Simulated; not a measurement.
# TiB: a listed cell, distorted in several ways, part 2 of 2

Aim: see how energy, forces, stress and gap of TiB answer to further strains and shifts, swapped elements, distortions that keep the symmetry. Nothing is relaxed unless a step says so.

DFT PBEsol, scalar-relativistic, plane waves, PAW. Earlier steps stand in the parts before.

### 7 A change within a subgroup

What differs from the listed cell: strain xx, yy, zz, yz, xz, xy = +3.4, +3.4, +0.4, +0.0, +0.0, +0.0 %.

Input file input.yaml:

```yaml
crystal:
  lattice:
    - [0.0, 2.17277016, 2.10974016]
    - [2.17277016, 0.0, 2.10974016]
    - [2.17277016, 2.17277016, 0.0]
  atoms:
    - { symbol: Ti, position: [0.75, 0.75, 0.75] }
    - { symbol: B, position: [0.0, 0.0, 0.0] }
basis:
  ecutwfc: 420
kpoints:
  mp_grid: { grid: [14, 14, 14] }
hamiltonian:
  xc: pbesol
scf:
  occupations: { method: gaussian, width: 0.1 }
output:
  forces: true
  stress: true
  eigenvalues: true
  write_density: true
  write_potential: true
  elf: true
  volumetric_format: npy
```

Run with:

```
dft run input.yaml --threads 1 --pin off --max-ram 1331MiB --backend cpu --events-out ev --progress --plain --runs-dir out
```

Log, shortened:

```text
Warning: RAYON_NUM_THREADS=1 ignored (pool sized by the plan → 1); use --threads N
[...]
Pseudopotentials: kind: paw
Pseudopotential: Ti, paw, valence charge 12, recommended cutoff 420 eV (normal), Ti.paw
Pseudopotential: B, paw, valence charge 3, recommended cutoff 420 eV (normal), B.paw
Functional definition: PBEsol
[...]
Crystal: 2 atoms, lattice volume = 19.920 Å³
Basis set: ecut = 420 eV, 387 PW (Γ), exchange–correlation on 48×48×48 points (8 copies of the dense FFT grid, shifted against one another)
Bands: 12, of which v1, the nominal top of the filled ones, is band 8 counted from 1 (7 counted from 0)
Symmetry: 8 space group operations
Space group: I-4m2 (ITA 119), of the structure as read, at distance tolerance 2.7e-5 Å
k-points: 244 of 2744 (time reversal used)
[...]
SCF iter   1: F=—  HF=-2623.145528 eV  |F-HF|=—  |Δ(HF+E_count)|=         —  Δρ=9.78e-3  dr2=1.90e-2  ethr=1.77e-3  ⟨swp⟩=4.7  Hψ=14820  notcnv=0
[...]
SCF iter   6: F=-2623.141033 eV  HF=-2623.141033 eV  |F-HF|=9.55e-12  |Δ(HF+E_count)|=  4.09e-11  Δρ=4.93e-7  dr2=2.40e-11  ethr=1.70e-11  ⟨swp⟩=5.7  Hψ=15258  notcnv=0
[...]
SCF converged after 6 iterations
Free energy (F): -2623.141033 eV
[...]
E sigma→0 (E₀):  -2623.138613 eV
Entropy (-TS):   -0.004840 eV (-2.420 meV/atom)
Fermi energy:    14.016410 eV
[...]
--- Forces (eV/Å), atoms counted from 1 ---
  atom   1  Ti     0.00000000     0.00000000    -0.00000000
  atom   2  B     -0.00000000     0.00000000    -0.00000000
[...]
--- Stress (GPa, compression-positive) ---
       86.546993       0.000000       0.000000
        0.000000      86.546993       0.000000
        0.000000       0.000000      80.216618
  P = ⅓ Tr σ = 84.4369 GPa (844.369 kbar)
--- Band table (eV; the first three rows and the last of 244) ---
  k-point 0: bands = ["-40.7438", "-17.0317", "-17.0317", "-17.0108", "5.1804", "12.2009", "12.2009", "12.2968", "16.9219", "17.2251", "25.5702", "25.9688"]
[...]
```

Run time: 8.9 s. Hardware: 1 thread of an Arm CPU, shared host; peak memory 0.35 GiB.

The maps below are laid out on this run's own conventional cell (a, b, c = 3.073, 3.073, 4.219 Å).

Density in a lattice plane of the grid's cell (edges 3.07 and 4.22 Å, at 0.000 of the third edge), which holds Ti and B.

Ten even steps from ' ' (0.12 e/Å³) to '@' (10.29 e/Å³):
```
                                    
                                    
                                    
                                    
                                    
                                    
                                    
                                    
                                    
                                    
                                    
            ....::::::....          
          ..::==++**++==::..        
          ..==**%%@@%%**==..        
          ::==##@@@@@@##==::        
          ::==**%%@@%%**==::        
          ..::==++**++==::..        
            ....::::::....          
                                    
                                    
```
Columns run along the first of these edges and rows up along the second, over one cell in 18 and 20 even steps from the bottom left corner. Atoms in the plane (fractional): Ti at (0.50, 0.25), B at (0.00, 0.00).

ELF in the same plane.

Ten even steps from '0' (0.00) to '9' (0.77):
```
014799731113799741
457999752125799975
899998742224789999
999987532223578999
888764322222346788
665443222222234456
433332222222223333
332222222122222223
222222111111122222
322211100000111222
222111122222111122
321113566666531112
432135887578853123
652246863136864225
874346751015764347
997446753135764479
888655676567655688
457764456665446775
014775322222357741
002687521012578620
```
Columns run along the first of these edges and rows up along the second, over one cell in 18 and 20 even steps from the bottom left corner. Atoms in the plane (fractional): Ti at (0.50, 0.25), B at (0.00, 0.00).

Both are smooth fields of the valence electrons: close to the nuclei they are not physical.

The highest ELF values outside the cores: 0.79 beside B, off the lines to its neighbours, 0.8 Å from B.

### 8 A change within a subgroup

What differs from the listed cell: strain xx, yy, zz, yz, xz, xy = -1.7, -1.7, -1.7, -4.0, +4.0, +4.0 %; atoms moved by 0.10 Å root mean square, at most 0.10 Å.

Input file input.yaml:

```yaml
crystal:
  lattice:
    - [0.16808, 1.98130603, 1.98130603]
    - [2.14938603, 0.0, 2.14938603]
    - [2.14938603, 2.14938603, 0.0]
  atoms:
    - { symbol: Ti, position: [0.7912196765, 0.7362601078, 0.7362601078] }
    - { symbol: B, position: [-0.0412196765, 0.0137398922, 0.0137398922] }
basis:
  ecutwfc: 420
kpoints:
  mp_grid: { grid: [16, 18, 18] }
hamiltonian:
  xc: pbesol
scf:
  occupations: { method: gaussian, width: 0.1 }
output:
  forces: true
  stress: true
  eigenvalues: true
  populations: true
```

Run with:

```
dft run input.yaml --threads 1 --pin off --max-ram 1331MiB --backend cpu --events-out ev --progress --plain --runs-dir out
```

Log, shortened:

```text
Warning: crystal.symmetry: narrowed to the stabiliser of the k-point mesh — unitary ops 6 → 2; excluded 4 operations that carry a point of the 16×18×18 mesh (shift [0, 0, 0]) off the mesh (the run samples exactly the mesh kpoints.mp_grid names, as under crystal.symmetry.detect: false, and [...]
Warning: RAYON_NUM_THREADS=1 ignored (pool sized by the plan → 1); use --threads N
[...]
[... 4 set-up lines as earlier in the session ...]
[...]
Crystal: 2 atoms, lattice volume = 17.530 Å³
Basis set: ecut = 420 eV, 337 PW (Γ), exchange–correlation on 40×48×48 points (8 copies of the dense FFT grid, shifted against one another)
Bands: 12, of which v1, the nominal top of the filled ones, is band 8 counted from 1 (7 counted from 0)
[... 1 set-up line as earlier in the session ...]
k-points: 1379 of 5184 (time reversal used)
[...]
SCF iter   1: F=—  HF=-2621.745865 eV  |F-HF|=—  |Δ(HF+E_count)|=         —  Δρ=1.47e-2  dr2=2.99e-2  ethr=1.77e-3  ⟨swp⟩=4.8  Hψ=85013  notcnv=0
[...]
SCF iter   6: F=-2621.737796 eV  HF=-2621.737796 eV  |F-HF|=3.29e-9  |Δ(HF+E_count)|=   9.13e-8  Δρ=9.03e-6  dr2=7.77e-9  ethr=6.67e-10  ⟨swp⟩=6.2  Hψ=74401  notcnv=0
[...]
SCF converged after 6 iterations
Free energy (F): -2621.737796 eV
[...]
E sigma→0 (E₀):  -2621.735373 eV
Entropy (-TS):   -0.004847 eV (-2.424 meV/atom)
Fermi energy:    16.353690 eV
[...]
--- Forces (eV/Å), atoms counted from 1 ---
  atom   1  Ti    -0.95580544     0.94815228     0.94815228
  atom   2  B      0.95580602    -0.94815497    -0.94815497
[...]
--- Stress (GPa, compression-positive) ---
      133.949582       7.316530       7.316530
        7.316530     133.956509      -7.285670
        7.316530      -7.285670     133.956509
  P = ⅓ Tr σ = 133.9542 GPa (1339.542 kbar)
--- Band table (eV; the first three rows and the last of 1379) ---
  k-point 0: bands = ["-38.2409", "-14.5028", "-14.5026", "-14.2220", "7.1478", "13.7911", "13.7914", "15.6786", "19.6002", "19.6003", "27.1919", "29.5809"]
[...]
--- Löwdin populations: 2 sites ---
  site symbol       q [e]
     0     Ti     11.4902
     1      B      3.4795
  spilling = 0.002020 (of n_electrons = 15.000000)
```

Wall time 46 s (1 thread of an Arm CPU, shared host); peak memory 0.65 GiB.

Per atom:

```csv
atom,Löwdin electrons
Ti1,11.49
B2,3.48
```

Sizes of the forces (eV/Å): Ti1 1.65, B2 1.65.

### 9 Results

The summary covers parts 1 to 2.

| step | case | energy (meV/atom) | pressure (GPa) | largest force (eV/Å) | gap on the mesh (eV) |
| --- | --- | --- | --- | --- | --- |
| 3 | one element swapped, cell strained: Ti → Hf | n/a | 164.2 | 0.00 | 0.00 |
| 5 | a change within a subgroup | +0.0 | 69.2 | 3.47 | 0.00 |
| 6 | a change within the space group | -206.6* | 62.9 | 0.00 | 0.00 |
| 7 | a change within a subgroup | +100.7* | 84.4 | 0.00 | 0.00 |
| 8 | a change within a subgroup | +802.3* | 134.0 | 1.65 | 0.00 |

Energies are counted from step 5, with the smearing taken to zero; a star marks another k mesh, which can shift energies by itself, so starred rows don't rank against the others. Other atoms or functionals have another zero of energy (n/a). A gap of 0.00 means none on the mesh at this level.

In words: Among the distorted cells of the listed formula and level the largest force, 3.47 eV/Å, comes in step 5, shared by 2 atoms. The pressure is 134.0 GPa in the smallest cell and 62.9 GPa in the largest; between them shape and moved atoms count too. The distorted cells of the listed formula and level show no gap on the mesh. The runs treat Hf without spin-orbit coupling.
